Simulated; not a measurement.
# Zr3Ag (P4/mmm): equation of state

How stiff is Zr3Ag in PBE, and what volume does it want? The cell is scaled to several volumes.

Program: an electronic-structure code. These are calculated values, not measurements. Logs are shortened: lines on timing, memory, paths and dates and some standing lists are left out, and cuts for length are marked.

## 1. The structure

Symmetry: P4/mmm, No. 123, tetragonal system. Conventional cell: a = 4.566 Å, b = 4.566 Å, c = 3.986 Å, α = 90.00°, β = 90.00°, γ = 90.00°. Ag (site symmetry 4/mmm) is surrounded by 12 Zr at 3.03 to 3.23 Å. Zr (site symmetry mmm) has 4 Ag at 3.03 Å and 8 Zr at 3.03 to 3.23 Å as nearest neighbours. Zr (site symmetry 4/mmm) has 8 Zr at 3.03 Å and 4 Ag at 3.23 Å as nearest neighbours.

## 2. Single point, PBE, 19.53 Å³/atom (volume scaled by 0.94)

Contents of input.yaml:

```yaml
crystal:
  lattice:
    - [4.4727901724, 0.0, 0.0]
    - [0.0, 4.4727901724, 0.0]
    - [0.0, 0.0, 3.9046302293]
  atoms:
    - { symbol: Ag, position: [0.0, 0.0, 0.0] }
    - { symbol: Zr, position: [0.5, 0.0, 0.5] }
    - { symbol: Zr, position: [0.0, 0.5, 0.5] }
    - { symbol: Zr, position: [0.5, 0.5, 0.0] }
hamiltonian:
  xc: pbe
  pseudopotentials: { kind: paw }
kpoints:
  mp_grid: { grid: [6, 6, 7] }
scf:
  occupations: { method: fermi_dirac, width: 0.05 }
output:
  forces: true
  stress: true
  eigenvalues: true
```

Potentials or basis: built-in PAW.

Launch:

```sh
> dft run input.yaml --threads 2 --pin off --max-ram 5120MiB --backend cpu --events-out ev --progress --plain --runs-dir out
```

The log of the run:

```text
Warning: RAYON_NUM_THREADS=2 ignored (pool sized by the plan → 2); use --threads N
Engine: dft, aarch64-unknown-linux-gnu
Pseudopotentials: kind: paw
Pseudopotential: Ag, paw, valence charge 19, recommended cutoff 420 eV (normal), Ag.paw
Pseudopotential: Zr, paw, valence charge 12, recommended cutoff 420 eV (normal), Zr.paw
Functional definition: PBE
  parameter kappa = 0.804
  parameter beta = 0.06672455060314922
  exchange = pbe_x(kappa = kappa, mu = beta*pi^2/3)
  correlation = pbe_c(beta = beta)
Crystal: 4 atoms, lattice volume = 78.115 Å³
Basis set: ecut = 420 eV, 1533 PW (Γ), exchange–correlation on 60×60×54 points (8 copies of the dense FFT grid, shifted against one another)
Bands: 33, of which v1, the nominal top of the filled ones, is band 28 counted from 1 (27 counted from 0)
Symmetry: 16 space group operations
Space group: P4/mmm (ITA 123), of the structure as read, at distance tolerance 4.3e-5 Å
k-points: 40 of 252
Non-local potential: Ag, projectors of the file, l = 0: 3, l = 1: 2, l = 2: 2, l = 3: 1
Non-local potential: Zr, projectors of the file, l = 0: 3, l = 1: 2, l = 2: 2, l = 3: 2
PAW form: soft (Blöchl's): semilocal exchange-correlation on the pseudo side does not see the compensation charge
PAW one-centre angular grid: Ag, 590 points (default); XC on 64 Gauss nodes
PAW one-centre angular grid: Zr, 590 points (default); XC on 64 Gauss nodes
Initial density: superposition of atomic densities (neutral atoms: chi_scale 0, normalization atom), corrected by the library's trained network
Initial wavefunctions: pseudopotential atomic-orbital guess
Functional: x = pbe(κ = 0.804, μ = 0.2195149727645171), c = pbe(β = 0.06672455060314922)
SCF iter   1: F=—  HF=-20141.691613 eV  |F-HF|=—  |Δ(HF+E_count)|=         —  Δρ=3.61e-3  dr2=1.29e-2  ethr=1.77e-3  ⟨swp⟩=3.7  Hψ=4133  notcnv=0
preconditioner: auto → Kerker (q_TF=auto, 2.573 Å⁻¹)  [metal: Δε(μ)=0.020 eV  Ē_g=4.784 eV  σ=0.050 eV  W_gap=0.10  n_scr=26 (ndim 8)  ℏωp=20.1 eV  f_vac=0.000  D(μ)=6.17/eV (n_scr^D=72)]
SCF iter   2: F=—  HF=-20141.690855 eV  |F-HF|=—  |Δ(HF+E_count)|=   7.58e-4  Δρ=1.90e-3  dr2=3.23e-3  ethr=2.34e-5  ⟨swp⟩=2.0  Hψ=1997  notcnv=0
SCF iter   3: F=—  HF=-20141.690169 eV  |F-HF|=—  |Δ(HF+E_count)|=   6.86e-4  Δρ=6.61e-4  dr2=4.87e-4  ethr=5.88e-6  ⟨swp⟩=2.6  Hψ=2104  notcnv=0
SCF iter   4: F=—  HF=-20141.690074 eV  |F-HF|=—  |Δ(HF+E_count)|=   9.51e-5  Δρ=2.00e-4  dr2=2.98e-5  ethr=8.86e-7  ⟨swp⟩=2.0  Hψ=1725  notcnv=0
SCF iter   5: F=—  HF=-20141.690137 eV  |F-HF|=—  |Δ(HF+E_count)|=   6.36e-5  Δρ=6.87e-5  dr2=4.75e-6  ethr=5.41e-8  ⟨swp⟩=2.0  Hψ=1766  notcnv=0
SCF iter   6: F=—  HF=-20141.690137 eV  |F-HF|=—  |Δ(HF+E_count)|=   4.81e-7  Δρ=1.53e-5  dr2=1.15e-7  ethr=8.64e-9  ⟨swp⟩=2.0  Hψ=1517  notcnv=0
SCF iter   7: F=-20141.690137 eV  HF=-20141.690137 eV  |F-HF|=4.61e-9  |Δ(HF+E_count)|=   3.55e-8  Δρ=3.26e-6  dr2=8.73e-9  ethr=1.82e-10  ⟨swp⟩=4.3  Hψ=4013  notcnv=0
SCF 1 converged in 7 iterations: F = -20141.690137 eV  dr2 = 8.73e-9
SCF converged after 7 iterations
Free energy (F): -20141.690137 eV
Harris-Foulkes:  -20141.690137 eV  (|F-HF|=4.61e-9)
Internal energy: -20141.640268 eV  (E = F + TS)
E sigma→0 (E₀):  -20141.665203 eV
Entropy (-TS):   -0.049869 eV (-12.467 meV/atom)
Fermi energy:    16.409367 eV
--- Per-component energies (eV) ---
  E_band       = -454.649905
  E_kinetic    = 1535.548447
  E_local      = -4319.992305  (includes V_loc(G=0)·N_el)
  E_nonlocal   = 320.403405
  E_hartree    = 1736.495682
  E_xc         = -674.307299
  E_vxc        = -813.871580  (∫ρ·V_xc dr)
  E_paw        = -12762.386950  (= ΣΔE_a)
  E_vpaw       = -649.724627  (= ΣTr[D̂ρ^β])
  E_aug_tail   = 0.000384  (compensation charges beyond the density's cutoff)
  E_ewald      = -5977.401632
  E_smearing   = -0.049869  (= −TS)
  E_closure    = 0.000000  (closes the sum)
  Σ components = -20141.690137   (vs F -20141.690137, Δ=0.00e0)
--- Forces (eV/Å), atoms counted from 1 ---
  atom   1  Ag    -0.00000000    -0.00000000     0.00000000
  atom   2  Zr     0.00000000    -0.00000000     0.00000000
  atom   3  Zr     0.00000000     0.00000000     0.00000000
  atom   4  Zr     0.00000000     0.00000000     0.00000000
  max |Σ_I F_I| component: 6.78e-29 eV/Å
--- Stress (GPa, compression-positive) ---
        9.740937       0.000000       0.000000
        0.000000       9.740937       0.000000
        0.000000       0.000000      12.359558
  P = ⅓ Tr σ = 10.6138 GPa (106.138 kbar)
--- Band table (eV; the first three rows and the last of 40) ---
  k-point 0: bands = ["-76.1301", "-39.5780", "-39.5662", "-39.5662", "-32.0171", "-31.8337", "-31.5795", "-10.5510", "-10.5510", "-10.4082", "-9.9041", "-9.8803", "-9.8803", "-9.3600", "-9.3600", "-9.3413", "10.0868", "10.7354", "10.8589", "11.0897", "11.1262", "11.1262", "12.6268", "15.4241", "15.4562", "15.4562", "15.5657", "16.2600", "18.7848", "18.7848", "19.9147", "19.9147", "20.1499"]
  k-point 1: bands = ["-76.1301", "-39.5784", "-39.5662", "-39.5662", "-32.0050", "-31.8330", "-31.5906", "-10.5100", "-10.5100", "-10.3780", "-9.9204", "-9.8781", "-9.8781", "-9.4104", "-9.4103", "-9.4103", "10.3743", "10.8566", "10.9568", "11.1362", "11.1835", "11.1835", "12.8901", "15.4240", "15.5166", "15.5166", "15.7745", "16.0673", "18.0472", "18.0472", "19.8583", "20.3602", "20.3602"]
  k-point 2: bands = ["-76.1301", "-39.5792", "-39.5661", "-39.5661", "-31.9753", "-31.8313", "-31.6184", "-10.4024", "-10.4024", "-10.2877", "-9.9569", "-9.8684", "-9.8684", "-9.5872", "-9.5432", "-9.5432", "11.0782", "11.1701", "11.2455", "11.2562", "11.3242", "11.3242", "13.5669", "15.3507", "15.4231", "15.5820", "15.5820", "16.3907", "17.3588", "17.3588", "19.2737", "19.5080", "19.8325"]
  k-point 39: bands = ["-76.1301", "-39.5795", "-39.5663", "-39.5663", "-31.8861", "-31.8861", "-31.6473", "-10.8461", "-10.4681", "-10.4681", "-10.3450", "-9.6935", "-9.6682", "-9.3693", "-9.3693", "-9.2433", "10.9512", "10.9512", "11.0255", "11.4893", "11.6107", "12.2397", "14.5688", "14.5688", "15.3576", "16.4980", "17.0979", "17.2178", "17.2178", "17.7753", "17.7753", "18.2744", "19.8088"]
```

Wall time 2.7 s (2 threads of Arm Neoverse V1, shared host); peak memory 0.39 GiB.

What came out:

```yaml
Free_energy: -20141.6901 eV
Pressure: 10.6 GPa
Band_gap_on_the_k_mesh: none (metal or under the smearing width)
```

## 3. Single point, PBE, 19.94 Å³/atom (volume scaled by 0.96)

input.yaml: that of step 2 with these lines changed.

```diff
@@ -2,5 +2,5 @@
   lattice:
-    - [4.4727901724, 0.0, 0.0]
-    - [0.0, 4.4727901724, 0.0]
-    - [0.0, 0.0, 3.9046302293]
+    - [4.5042897326, 0.0, 0.0]
+    - [0.0, 4.5042897326, 0.0]
+    - [0.0, 0.0, 3.9321285313]
   atoms:
```

Potentials or basis: built-in PAW.

Launch:

```sh
> dft run input.yaml --threads 2 --pin off --max-ram 5120MiB --backend cpu --events-out ev --progress --plain --runs-dir out
```

The log of the run:

```text
Warning: RAYON_NUM_THREADS=2 ignored (pool sized by the plan → 2); use --threads N
Engine: dft, aarch64-unknown-linux-gnu
Pseudopotentials: kind: paw
Pseudopotential: Ag, paw, valence charge 19, recommended cutoff 420 eV (normal), Ag.paw
Pseudopotential: Zr, paw, valence charge 12, recommended cutoff 420 eV (normal), Zr.paw
Functional definition: PBE
[... 55 lines left out ...]
  max |Σ_I F_I| component: 1.26e-29 eV/Å
--- Stress (GPa, compression-positive) ---
        6.943288       0.000000       0.000000
        0.000000       6.943288       0.000000
        0.000000       0.000000       9.647196
  P = ⅓ Tr σ = 7.8446 GPa (78.446 kbar)
--- Band table (eV; the first three rows and the last of 40) ---
  k-point 0: bands = ["-76.4619", "-39.9087", "-39.8976", "-39.8976", "-32.4543", "-32.2893", "-32.0365", "-10.9505", "-10.9505", "-10.8174", "-10.3532", "-10.3273", "-10.3273", "-9.8288", "-9.8288", "-9.8060", "9.7543", "10.4471", "10.5617", "10.7922", "10.8232", "10.8232", "12.3290", "15.0570", "15.0932", "15.0932", "15.1760", "15.8556", "18.3070", "18.3070", "19.4362", "19.4362", "19.6774"]
  k-point 1: bands = ["-76.4618", "-39.9091", "-39.8976", "-39.8976", "-32.4436", "-32.2886", "-32.0463", "-10.9120", "-10.9120", "-10.7889", "-10.3680", "-10.3247", "-10.3247", "-9.8760", "-9.8760", "-9.8700", "10.0353", "10.5640", "10.6548", "10.8365", "10.8766", "10.8766", "12.5828", "15.0603", "15.1493", "15.1493", "15.3813", "15.6667", "17.6011", "17.6011", "19.3956", "19.8570", "19.8570"]
  k-point 2: bands = ["-76.4618", "-39.9098", "-39.8975", "-39.8975", "-32.4173", "-32.2871", "-32.0708", "-10.8114", "-10.8114", "-10.7045", "-10.4013", "-10.3136", "-10.3136", "-10.0338", "-10.0012", "-10.0012", "10.7419", "10.8580", "10.9333", "10.9405", "11.0075", "11.0075", "13.2319", "14.9616", "15.0685", "15.2069", "15.2069", "15.9860", "16.9373", "16.9373", "18.8263", "19.0282", "19.3486"]
  k-point 39: bands = ["-76.4618", "-39.9101", "-39.8977", "-39.8977", "-32.3372", "-32.3372", "-32.0957", "-11.2217", "-10.8752", "-10.8752", "-10.7630", "-10.1552", "-10.1232", "-9.8411", "-9.8411", "-9.7105", "10.6444", "10.6444", "10.7192", "11.1706", "11.2976", "11.9253", "14.2037", "14.2037", "14.9507", "16.1166", "16.6641", "16.7738", "16.7738", "17.3635", "17.3635", "17.7877", "19.3367"]
```

Run time: 2.8 s. Hardware: 2 threads of Arm Neoverse V1, shared host; peak memory 0.4 GiB.

What came out:

```
Free energy            : -20141.7856 eV
Pressure               : 7.8 GPa
Band gap on the k mesh : none (metal or under the smearing width)
```

## 4. Single point, PBE, 20.36 Å³/atom (volume scaled by 0.98)

input.yaml: that of step 3 with these lines changed.

```diff
@@ -2,5 +2,5 @@
   lattice:
-    - [4.5042897326, 0.0, 0.0]
-    - [0.0, 4.5042897326, 0.0]
-    - [0.0, 0.0, 3.9321285313]
+    - [4.5353547813, 0.0, 0.0]
+    - [0.0, 4.5353547813, 0.0]
+    - [0.0, 0.0, 3.9592475161]
   atoms:
```

Launch:

```sh
> dft run input.yaml --threads 2 --pin off --max-ram 5120MiB --backend cpu --events-out ev --progress --plain --runs-dir out
```

Wall time 2.8 s (2 threads of Arm Neoverse V1, shared host); peak memory 0.4 GiB.

It converged, with:

```yaml
Free_energy: -20141.8538 eV
Pressure: 5.3 GPa
Band_gap_on_the_k_mesh: none (metal or under the smearing width)
```

## 5. Single point, PBE, 20.78 Å³/atom

input.yaml: that of step 4 with these lines changed.

```diff
@@ -2,5 +2,5 @@
   lattice:
-    - [4.5353547813, 0.0, 0.0]
-    - [0.0, 4.5353547813, 0.0]
-    - [0.0, 0.0, 3.9592475161]
+    - [4.566, 0.0, 0.0]
+    - [0.0, 4.566, 0.0]
+    - [0.0, 0.0, 3.986]
   atoms:
```

Launch:

```sh
> dft run input.yaml --threads 2 --pin off --max-ram 5120MiB --backend cpu --events-out ev --progress --plain --runs-dir out
```

Wall time 2.9 s (2 threads of Arm Neoverse V1, shared host); peak memory 0.4 GiB.

It converged, with:

| Property | Result |
| --- | --- |
| Free energy | -20141.8971 eV |
| Pressure | 3.1 GPa |
| Band gap on the k mesh | none (metal or under the smearing width) |

## 6. Single point, PBE, 21.19 Å³/atom (volume scaled by 1.02)

input.yaml: that of step 5 with these lines changed.

```diff
@@ -2,5 +2,5 @@
   lattice:
-    - [4.566, 0.0, 0.0]
-    - [0.0, 4.566, 0.0]
-    - [0.0, 0.0, 3.986]
+    - [4.5962392919, 0.0, 0.0]
+    - [0.0, 4.5962392919, 0.0]
+    - [0.0, 0.0, 4.0123981203]
   atoms:
```

Potentials or basis: built-in PAW.

Launch:

```sh
> dft run input.yaml --threads 2 --pin off --max-ram 5120MiB --backend cpu --events-out ev --progress --plain --runs-dir out
```

Wall time 2.9 s (2 threads of Arm Neoverse V1, shared host); peak memory 0.4 GiB.

It converged, with:

| Quantity | Value |
| --- | --- |
| Free energy | -20141.9178 eV |
| Pressure | 1.0 GPa |
| Band gap on the k mesh | none (metal or under the smearing width) |

## 7. Single point, PBE, 21.61 Å³/atom (volume scaled by 1.04)

input.yaml: that of step 6 with these lines changed.

```diff
@@ -2,5 +2,5 @@
   lattice:
-    - [4.5962392919, 0.0, 0.0]
-    - [0.0, 4.5962392919, 0.0]
-    - [0.0, 0.0, 4.0123981203]
+    - [4.6260858378, 0.0, 0.0]
+    - [0.0, 4.6260858378, 0.0]
+    - [0.0, 0.0, 4.0384533836]
   atoms:
```

Launch:

```sh
> dft run input.yaml --threads 2 --pin off --max-ram 5120MiB --backend cpu --events-out ev --progress --plain --runs-dir out
```

Run time: 2.9 s. Hardware: 2 threads of Arm Neoverse V1, shared host; peak memory 0.4 GiB.

It converged, with:

* Free energy: -20141.9181 eV
* Pressure: -0.9 GPa
* Band gap on the k mesh: none (metal or under the smearing width)

## 8. Single point, PBE, 22.02 Å³/atom (volume scaled by 1.06)

input.yaml: that of step 7 with these lines changed.

```diff
@@ -2,5 +2,5 @@
   lattice:
-    - [4.6260858378, 0.0, 0.0]
-    - [0.0, 4.6260858378, 0.0]
-    - [0.0, 0.0, 4.0384533836]
+    - [4.6555521472, 0.0, 0.0]
+    - [0.0, 4.6555521472, 0.0]
+    - [0.0, 0.0, 4.0641767102]
   atoms:
```

Launch:

```sh
> dft run input.yaml --threads 2 --pin off --max-ram 5120MiB --backend cpu --events-out ev --progress --plain --runs-dir out
```

It took 2.8 s on 2 threads of Arm Neoverse V1, shared host; peak memory 0.41 GiB.

Results (log left out):

| Property | Result |
| --- | --- |
| Free energy | -20141.8997 eV |
| Pressure | -2.6 GPa |
| Band gap on the k mesh | none (metal or under the smearing width) |

## 9. Equation of state, PBE

Potentials or basis: built-in PAW.

This step only gathers the single runs of the series.

Results:

* Equilibrium volume: 21.40 Å³/atom
* Bulk modulus at fixed shape and positions: 97 GPa
* Pressure derivative of the bulk modulus: 3.9

Energy against volume, from the lowest point:
| volume (Å³/atom) | energy (meV/atom) |
| --- | --- |
| 19.529 | 56.98 |
| 19.944 | 33.11 |
| 20.360 | 16.07 |
| 20.775 | 5.25 |
| 21.191 | 0.06 |
| 21.606 | 0.00 |
| 22.022 | 4.58 |

Caveat: the cell was scaled at fixed shape and fractional positions, which overstates the stiffness of a crystal with free parameters, most of all of layers and chains.
